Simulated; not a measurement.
**AlAs (singlet): one geometry, many settings at distance Al1–As2 = 2.162 Å**

Aim: run AlAs (singlet) at one geometry under a spread of methods and options, and see what each costs and gives.

Method: the settings change from run to run; program: unnamed code, Gaussian basis.

30 further runs of the same task are left out: 6 for a known fault of the program, 20 that didn't finish, 4 set aside as unsound or not needed.

**1. The geometry**

The geometry derives from a PBE0/def2-TZVP stationary point (not a proven minimum). One bond is set to the value named and the two fragments are kept rigid. No spin-orbit coupling is included. The filled d shell of As may be among the frozen orbitals whatever the setting's name suggests; the logs give the count.

2 atoms, charge 0, spin multiplicity 1.

Atoms are counted from 1 here; the program's logs count them from 0.

Bond lengths: Al1–As2 2.162 Å.

**2. CISDT/STO-3G**

The input, in.yaml:

```yaml
crystal:
  periodic: [false, false, false]
  atoms:
    - {symbol: Al, position_ang: [0.000000, 0.000000, 0.000000]}
    - {symbol: As, position_ang: [0.000000, 0.000000, 2.162000]}
basis:
  gaussian: {orbitals: STO-3G}
correlation: {active_space: {ras: {orbitals: [4, 0, 4], electrons: 8, max_holes: 3, max_particles: 3}, fixed_orbitals: true}}
output: {forces: true}
```

Started as:

```bash
dft run in.yaml --threads 1 --pin off --events-out ev --progress --plain --max-ram 2393MiB
```

What it wrote:

```text
Functional definition: HF
  name "HF"
  cite "Fock, Z. Phys. 61, 126 (1930) doi:10.1007/BF01340294"
  parent pbe
  exchange = exact_x
  correlation = 0
264 factors; integrals over basis functions are off by at most 1.8e-5 eV
mean field evaluation 1: about -66610.8592 eV, gradient 2.9e1 eV
mean field evaluation 2: about -66610.8622 eV, gradient 2.9e1 eV
mean field evaluation 4: about -66616.5906 eV, gradient 3.5e0 eV
mean field evaluation 8: about -66616.6932 eV, gradient 1.3e-4 eV
mean field evaluation 16: about -66617.0991 eV, gradient 1.1e-1 eV
mean field evaluation 32: about -66597.4269 eV, gradient 8.0e0 eV
mean field evaluation 64: about -66616.6927 eV, gradient 3.6e-6 eV
mean field evaluation 96: about -66616.7810 eV, gradient 1.8e0 eV
mean field evaluation 128: about -66617.0948 eV, gradient 6.2e-3 eV
mean field -66617.09925107 eV, -2448.1332427853 hartree, gradient 3.5e-6 eV, S^2 0.000000; 13 other end points of the search recorded, 0 dependent functions left out
reference -66617.09925107 eV, -2448.1332427853 hartree; 23, 23 occupied and 4, 4 virtual orbitals, 264 factors
state -66619.69556743 eV, -2448.2286556514 hartree
the calculation of the forces begins
Total energy: -66619.69556743 eV, -2448.2286556514 hartree
Atom 0 at     0.000000     0.000000     0.000000 Å, force    -0.000001     0.000000    -1.922691 eV/Å
Atom 1 at     0.000000     0.000000     2.162000 Å, force     0.000001    -0.000000     1.922691 eV/Å
Dipole moment:    -0.111467    -0.000000    -0.695446 e Å
```

Wall time 0.9 s (1 thread of Arm Neoverse V1, shared host).

From the report: 789 determinants.

**3. NEVPT4(SD)(6,6)/def2-SVP**

The input, in.yaml:

```yaml
crystal:
  periodic: [false, false, false]
  atoms:
    - {symbol: Al, position_ang: [0.000000, 0.000000, 0.000000]}
    - {symbol: As, position_ang: [0.000000, 0.000000, 2.162000]}
basis:
  gaussian: {orbitals: def2-SVP}
correlation: {method: fic_nevpt4_sd, electrons: outside_noble_gas, active_space: {window: {electrons: 6, orbitals: 6}, states: [{multiplicity: 1, weights: [1, 1]}]}}
```

Launched as before.

What it wrote, shortened:

```text
Functional definition: HF
  name "HF"
  cite "Fock, Z. Phys. 61, 126 (1930) doi:10.1007/BF01340294"
  parent pbe
[...]
751 factors; integrals over basis functions are off by at most 1.3e-7 eV
[...]
mean field -67366.17836306 eV, -2475.6613924066 hartree, gradient 2.0e-6 eV, S^2 0.000000; 13 other end points of the search recorded, 0 dependent functions left out; unrestricted orbitals would lower it
[...]
reference -67366.05888591 eV, -2475.6570017025 hartree; 23, 23 occupied and 27, 27 virtual orbitals, 751 factors
state -67368.25113964 eV, -2475.7375655410 hartree
state -67367.90139123 eV, -2475.7247125239 hartree
state -67368.25113964 eV, -2475.7375655410 hartree; corrected -67371.45363996 eV, -2475.8552552570 hartree
state -67367.90139123 eV, -2475.7247125239 hartree; corrected -67371.41261411 eV, -2475.8537475848 hartree
Total energy: -67371.43312703 eV, -2475.8545014209 hartree
```

Wall time 7 s (1 thread of Arm Neoverse V1, shared host).

From the report: 208 determinants; active occupations (of the averaged states) 1.90, 1.88, 1.44, 0.61, 0.10, 0.06.

**4. CISD/cc-pVDZ**

The input, in.yaml:

```yaml
crystal:
  periodic: [false, false, false]
  atoms:
    - {symbol: Al, position_ang: [0.000000, 0.000000, 0.000000]}
    - {symbol: As, position_ang: [0.000000, 0.000000, 2.162000]}
basis:
  gaussian: {orbitals: cc-pVDZ}
correlation: {active_space: {ras: {orbitals: [4, 0, 22], electrons: 8, max_holes: 2, max_particles: 2}, fixed_orbitals: true}}
scf: {lower_state_search: off}
```

The command is unchanged.

What it wrote, shortened:

```text
Functional definition: HF
  name "HF"
  cite "Fock, Z. Phys. 61, 126 (1930) doi:10.1007/BF01340294"
  parent pbe
[...]
511 factors; integrals over basis functions are off by at most 7.7e-4 eV
[...]
mean field -67375.06080249 eV, -2475.9878160349 hartree, gradient 4.4e-6 eV, S^2 0.000000; 0 other end points of the search recorded, 0 dependent functions left out
reference -67375.06080249 eV, -2475.9878160349 hartree; 23, 23 occupied and 22, 22 virtual orbitals, 511 factors
state -67379.57045298 eV, -2476.1535426337 hartree
Total energy: -67379.57045298 eV, -2476.1535426337 hartree
Checks for a lower state left out: stability, starts, cluster_reference, orbital_swaps, neighbouring_geometries, increment
```

It took 1.1 s on 1 thread of Arm Neoverse V1, shared host.

From the report: 2,827 determinants.

**5. CCSDT(Q)/B on RHF/6-31G**

The input, in.yaml:

```yaml
crystal:
  periodic: [false, false, false]
  atoms:
    - {symbol: Al, position_ang: [0.000000, 0.000000, 0.000000]}
    - {symbol: As, position_ang: [0.000000, 0.000000, 2.162000]}
basis:
  gaussian: {orbitals: 6-31G}
magnetization: {spin_polarized: false}
correlation: {method: ccsdt_q_b, electrons: valence}
scf: {lower_state_search: full}
```

The command is unchanged.

What it wrote, shortened:

```text
Functional definition: HF
  name "HF"
  cite "Fock, Z. Phys. 61, 126 (1930) doi:10.1007/BF01340294"
  parent pbe
[...]
672 factors; integrals over basis functions are off by at most 6.0e-8 eV
[...]
mean field -67365.73108597 eV, -2475.6449552769 hartree, gradient 5.4e-6 eV, S^2 0.000000; 13 other end points of the search recorded, 0 dependent functions left out; unrestricted orbitals would lower it
[...]
determinant -67365.73108597 eV, -2475.6449552769 hartree, with singles and doubles -67372.76024042 eV, -2475.9032719383 hartree
determinant -67365.72165146 eV, -2475.6446085648 hartree, with singles and doubles -67372.79155448 eV, -2475.9044227089 hartree
determinant -67365.39256794 eV, -2475.6325149686 hartree, with singles and doubles -67371.41556302 eV, -2475.8538559554 hartree
determinant -67358.56230556 eV, -2475.3815074559 hartree, with singles and doubles -67364.29602769 eV, -2475.5922178577 hartree
determinant -67365.73108597 eV, -2475.6449552769 hartree, with singles and doubles -67372.80439770 eV, -2475.9048946883 hartree
determinant -67365.72165146 eV, -2475.6446085648 hartree, with singles and doubles -67372.78929538 eV, -2475.9043396885 hartree
[...]
unrestricted determinant -67367.04596190 eV, -2475.6932760761 hartree, S^2 1.2158
14 core orbitals not correlated: weight in the atoms' cores, before any rotation towards them, 1.000 or more for the frozen orbitals, at most 0.000 for the correlated occupied ones
reference -67365.72165146 eV, -2475.6446085648 hartree; 9, 9 occupied and 19, 19 virtual orbitals, 672 factors
second order -6.93191222 eV of doubles, -0.00000000 eV of singles
cycle   1  -6.57342338 eV  change    3.6e-1 eV  update   1.7e-1
[...]
cycle  19  -7.32505862 eV  change    4.0e-7 eV  update   3.5e-7
perturbative correction -0.01452703 eV, -0.0005338586 hartree
Total energy: -67373.06123711 eV, -2475.9143333628 hartree
```

Run time: 17 s. Hardware: 1 thread of Arm Neoverse V1, shared host.

From the report: correlation -7.3396 eV; T1 0.034; largest double amplitude 0.19.

**6. MRCISD+Q(relaxed)(4,7)/cc-pVDZ**

The input, in.yaml:

```yaml
crystal:
  periodic: [false, false, false]
  atoms:
    - {symbol: Al, position_ang: [0.000000, 0.000000, 0.000000]}
    - {symbol: As, position_ang: [0.000000, 0.000000, 2.162000]}
basis:
  gaussian: {orbitals: cc-pVDZ}
correlation: {method: fic_mrcisd_q_relaxed, electrons: outside_noble_gas, active_space: {window: {electrons: 4, orbitals: 7}}}
```

The command is unchanged.

What it wrote, shortened:

```text
Functional definition: HF
  name "HF"
  cite "Fock, Z. Phys. 61, 126 (1930) doi:10.1007/BF01340294"
  parent pbe
[...]
511 factors; integrals over basis functions are off by at most 7.7e-4 eV
[...]
mean field -67375.15989645 eV, -2475.9914576708 hartree, gradient 2.5e-6 eV, S^2 0.000000; 11 other end points of the search recorded, 0 dependent functions left out; unrestricted orbitals would lower it
reference -67375.06080249 eV, -2475.9878160349 hartree; 23, 23 occupied and 22, 22 virtual orbitals, 511 factors
state -67377.01316661 eV, -2476.0595640932 hartree
contracted CI cycle   1: correlation 0.00000000 eV, 0.0000000000 hartree, residual 1.11e1 eV
contracted CI cycle   2: correlation -2.88993044 eV, -0.1062029847 hartree, residual 2.37e0 eV
contracted CI cycle   3: correlation -3.04725117 eV, -0.1119844151 hartree, residual 9.16e-1 eV
[...]
contracted CI cycle  10: correlation -3.08327653 eV, -0.1133083225 hartree, residual 1.39e-2 eV
contracted CI cycle  11: correlation -3.08328222 eV, -0.1133085317 hartree, residual 7.13e-3 eV
contracted CI cycle  12: correlation -3.08328383 eV, -0.1133085909 hartree, residual 3.50e-3 eV
contracted CI cycle  13: correlation -3.08328425 eV, -0.1133086064 hartree, residual 1.81e-3 eV
contracted CI cycle  14: correlation -3.08328438 eV, -0.1133086110 hartree, residual 1.05e-3 eV
contracted CI cycle  15: correlation -3.08328443 eV, -0.1133086128 hartree, residual 7.03e-4 eV
contracted CI cycle  16: correlation -3.08328445 eV, -0.1133086135 hartree, residual 4.31e-4 eV
contracted CI cycle  17: correlation -3.08328445 eV, -0.1133086137 hartree, residual 2.18e-4 eV
state -67376.98763163 eV, -2476.0586256997 hartree; corrected -67380.39318272 eV, -2476.1837773941 hartree
state -67377.01316661 eV, -2476.0595640932 hartree; corrected -67380.43133100 eV, -2476.1851793176 hartree
Total energy: -67380.43133100 eV, -2476.1851793176 hartree
```

Wall time 20 s (1 thread of Arm Neoverse V1, shared host).

From the report: 441 determinants; active occupations 1.89, 1.77, 0.22, 0.10, 0.02, 0.01, 0.01.

**7. MP2 on RHF/cc-pVDZ**

The input, in.yaml:

```yaml
crystal:
  periodic: [false, false, false]
  atoms:
    - {symbol: Al, position_ang: [0.000000, 0.000000, 0.000000]}
    - {symbol: As, position_ang: [0.000000, 0.000000, 2.162000]}
basis:
  gaussian: {orbitals: cc-pVDZ}
magnetization: {spin_polarized: false}
correlation: {method: mp2, electrons: outside_noble_gas}
scf: {lower_state_search: off}
```

Launched as before.

What it wrote, shortened:

```text
Functional definition: HF
  name "HF"
  cite "Fock, Z. Phys. 61, 126 (1930) doi:10.1007/BF01340294"
  parent pbe
[...]
511 factors; integrals over basis functions are off by at most 7.7e-4 eV
[...]
mean field -67375.06080249 eV, -2475.9878160349 hartree, gradient 4.4e-6 eV, S^2 0.000000; 0 other end points of the search recorded, 0 dependent functions left out
19 core orbitals not correlated: weight in the atoms' cores, before any rotation towards them, 1.000 or more for the frozen orbitals, at most 0.000 for the correlated occupied ones
reference -67375.06080249 eV, -2475.9878160349 hartree; 4, 4 occupied and 22, 22 virtual orbitals, 511 factors
second order -4.42663946 eV of doubles, -0.00000000 eV of singles
Total energy: -67379.48744195 eV, -2476.1504920346 hartree
Checks for a lower state left out: stability, starts, cluster_reference, orbital_swaps, neighbouring_geometries, increment
```

It took 0.57 s on 1 thread of Arm Neoverse V1, shared host.

**8. CISD/pcseg-2**

The input, in.yaml:

```yaml
crystal:
  periodic: [false, false, false]
  atoms:
    - {symbol: Al, position_ang: [0.000000, 0.000000, 0.000000]}
    - {symbol: As, position_ang: [0.000000, 0.000000, 2.162000]}
basis:
  gaussian: {orbitals: pcseg-2}
correlation: {active_space: {ras: {orbitals: [9, 0, 54], electrons: 18, max_holes: 2, max_particles: 2}, fixed_orbitals: true}}
```

Same command.

What it wrote, shortened:

```text
Functional definition: HF
  name "HF"
  cite "Fock, Z. Phys. 61, 126 (1930) doi:10.1007/BF01340294"
  parent pbe
[...]
524 factors; integrals over basis functions are off by at most 1.4e-3 eV
[...]
mean field -67376.39964589 eV, -2476.0370176225 hartree, gradient 6.0e-6 eV, S^2 0.000000; 13 other end points of the search recorded, 0 dependent functions left out
reference -67376.39964589 eV, -2476.0370176225 hartree; 23, 23 occupied and 54, 54 virtual orbitals, 524 factors
state -67382.87037937 eV, -2476.2748126920 hartree
Total energy: -67382.87037937 eV, -2476.2748126920 hartree
```

Run time: 15 s. Hardware: 1 thread of Arm Neoverse V1, shared host.

From the report: 171,301 determinants.

**9. BCCD(T) on RHF/cc-pVDZ**

The input, in.yaml:

```yaml
crystal:
  periodic: [false, false, false]
  atoms:
    - {symbol: Al, position_ang: [0.000000, 0.000000, 0.000000]}
    - {symbol: As, position_ang: [0.000000, 0.000000, 2.162000]}
basis:
  gaussian: {orbitals: cc-pVDZ}
magnetization: {spin_polarized: false}
correlation: {method: bccd_t, electrons: valence, diis_vectors: 2}
accuracy: high
```

Same command.

What it wrote, shortened:

```text
Functional definition: HF
  name "HF"
  cite "Fock, Z. Phys. 61, 126 (1930) doi:10.1007/BF01340294"
  parent pbe
[...]
845 factors; integrals over basis functions are off by at most 4.5e-9 eV
[...]
mean field -67375.15993401 eV, -2475.9914590512 hartree, gradient 2.8e-8 eV, S^2 0.000000; 13 other end points of the search recorded, 0 dependent functions left out; unrestricted orbitals would lower it
determinant -67375.15993401 eV, -2475.9914590512 hartree, with singles and doubles -67380.40221420 eV, -2476.1841092948 hartree
determinant -67375.06084203 eV, -2475.9878174880 hartree, with singles and doubles -67380.46366171 eV, -2476.1863674493 hartree
determinant -67374.88265930 eV, -2475.9812693937 hartree, with singles and doubles -67379.53893090 eV, -2476.1523842186 hartree
determinant -67367.65082559 eV, -2475.7155044068 hartree, with singles and doubles -67372.36589229 eV, -2475.8887799120 hartree
determinant -67375.15993401 eV, -2475.9914590512 hartree, with singles and doubles -67380.50970986 eV, -2476.1880596877 hartree
determinant -67375.06084203 eV, -2475.9878174880 hartree, with singles and doubles -67380.46336330 eV, -2476.1863564827 hartree
[...]
unrestricted determinant -67376.55784187 eV, -2476.0428312177 hartree, S^2 1.0541
14 core orbitals not correlated: weight in the atoms' cores, before any rotation towards them, 1.000 or more for the frozen orbitals, at most 0.000 for the correlated occupied ones
reference -67375.06084203 eV, -2475.9878174880 hartree; 9, 9 occupied and 22, 22 virtual orbitals, 845 factors
second order -4.90847266 eV of doubles, -0.00000000 eV of singles
cycle   1  -5.32404296 eV  change    7.8e-2 eV  update   3.2e-2
[...]
cycle  28  -5.34059176 eV  change   1.9e-11 eV  update   1.7e-9
perturbative correction -0.43907705 eV, -0.0161357839 hartree
Total energy: -67380.84051083 eV, -2476.2002163989 hartree
```

Wall time 12 s (1 thread of Arm Neoverse V1, shared host).

From the report: correlation -5.7797 eV; largest double amplitude 0.16.

**10. CCSD on UHF/cc-pVDZ**

The input, in.yaml:

```yaml
crystal:
  periodic: [false, false, false]
  atoms:
    - {symbol: Al, position_ang: [0.000000, 0.000000, 0.000000]}
    - {symbol: As, position_ang: [0.000000, 0.000000, 2.162000]}
basis:
  gaussian: {orbitals: cc-pVDZ}
magnetization: {spin_polarized: true, initial_magnetization: 0}
correlation: {method: ccsd, electrons: valence, diis_vectors: 4}
```

The command is unchanged.

What it wrote, shortened:

```text
Functional definition: HF
  name "HF"
  cite "Fock, Z. Phys. 61, 126 (1930) doi:10.1007/BF01340294"
  parent pbe
[...]
511 factors; integrals over basis functions are off by at most 7.7e-4 eV
[...]
mean field -67376.55780252 eV, -2476.0428297713 hartree, gradient 4.7e-6 eV, S^2 1.054104; 28 other end points of the search recorded, 0 dependent functions left out
determinant -67376.55780252 eV, -2476.0428297713 hartree, with singles and doubles -67380.83004396 eV, -2476.1998317486 hartree
determinant -67376.11498791 eV, -2476.0265566346 hartree, with singles and doubles -67380.30844700 eV, -2476.1806634138 hartree
determinant -67375.47743127 eV, -2476.0031268603 hartree, with singles and doubles -67380.31147475 eV, -2476.1807746814 hartree
determinant -67375.06080249 eV, -2475.9878160349 hartree, with singles and doubles -67380.46305068 eV, -2476.1863449942 hartree
[...]
determinant -67376.11498791 eV, -2476.0265566346 hartree, with singles and doubles -67380.32480467 eV, -2476.1812645470 hartree
determinant -67375.47743127 eV, -2476.0031268603 hartree, with singles and doubles -67380.35026610 eV, -2476.1822002374 hartree
determinant -67375.06080249 eV, -2475.9878160349 hartree, with singles and doubles -67380.46332420 eV, -2476.1863550461 hartree
14 core orbitals not correlated: weight in the atoms' cores, before any rotation towards them, 1.000 or more for the frozen orbitals, at most 0.000 for the correlated occupied ones
reference -67376.55780252 eV, -2476.0428297713 hartree; 9, 9 occupied and 22, 22 virtual orbitals, 511 factors
second order -3.64664132 eV of doubles, -0.00000000 eV of singles
cycle   1  -4.27633668 eV  change    5.7e-7 eV  update   1.8e-6
WARN: the results are in doubt because among natural orbitals full CI differs from the method by +0.211 eV
Total energy: -67380.83413920 eV, -2476.1999822459 hartree
In doubt: among natural orbitals full CI differs from the method by +0.211 eV
```

Run time: 33 s. Hardware: 1 thread of Arm Neoverse V1, shared host.

From the report: ⟨S²⟩ of the determinant 1.054 (pure singlet: 0.00); correlation -4.2763 eV; T1 0.019; largest double amplitude 0.08. The determinant is far from a pure spin state, so its energy mixes those of several spin states (harmless only where they are near-degenerate, as at dissociation). The program marks this result as in doubt; its last lines say why.

**11. The runs in one table**

Where basis and cores are those of an earlier RCCSDTQ/cc-pVDZ run (-67380.4537 eV), and the state is the same kind, the miss against it is given. † marks a result that the program doubts.

```csv
level,correlated,functions,energy (eV),from RCCSDTQ (meV),time
CISDT/STO-3G,outside noble gas,27,-66619.6956,,0.9 s
"NEVPT4(SD)(6,6)/def2-SVP (mean of several states)",outside noble gas,50,-67371.4331,,7 s
CISD/cc-pVDZ,outside noble gas,45,-67379.5705,883.3,1.1 s
CCSDT(Q)/B on RHF/6-31G,valence,42,-67373.0612,,17 s
"MRCISD+Q(relaxed)(4,7)/cc-pVDZ",outside noble gas,45,-67380.4313,22.4,20 s
MP2 on RHF/cc-pVDZ,outside noble gas,45,-67379.4874,966.3,0.57 s
CISD/pcseg-2,valence,77,-67382.8704,,15 s
BCCD(T) on RHF/cc-pVDZ,valence,45,-67380.8405,,12 s
CCSD on UHF/cc-pVDZ †,valence,45,-67380.8341,,33 s
```

**12. What came out**

| quantity | value |
| --- | --- |
| runs | 9 |
| quickest | MP2 on RHF/cc-pVDZ, 0.57 s |
| slowest | CCSD on UHF/cc-pVDZ †, 33 s |

What this shows: Total energies in different bases, with other cores or another treatment of relativity can't be set against each other. CCSD on UHF/cc-pVDZ † took 57 times as long as MP2 on RHF/cc-pVDZ; the jobs differ in more than the method. Among the correlated runs with a miss given, it spans +22 to +966 meV.
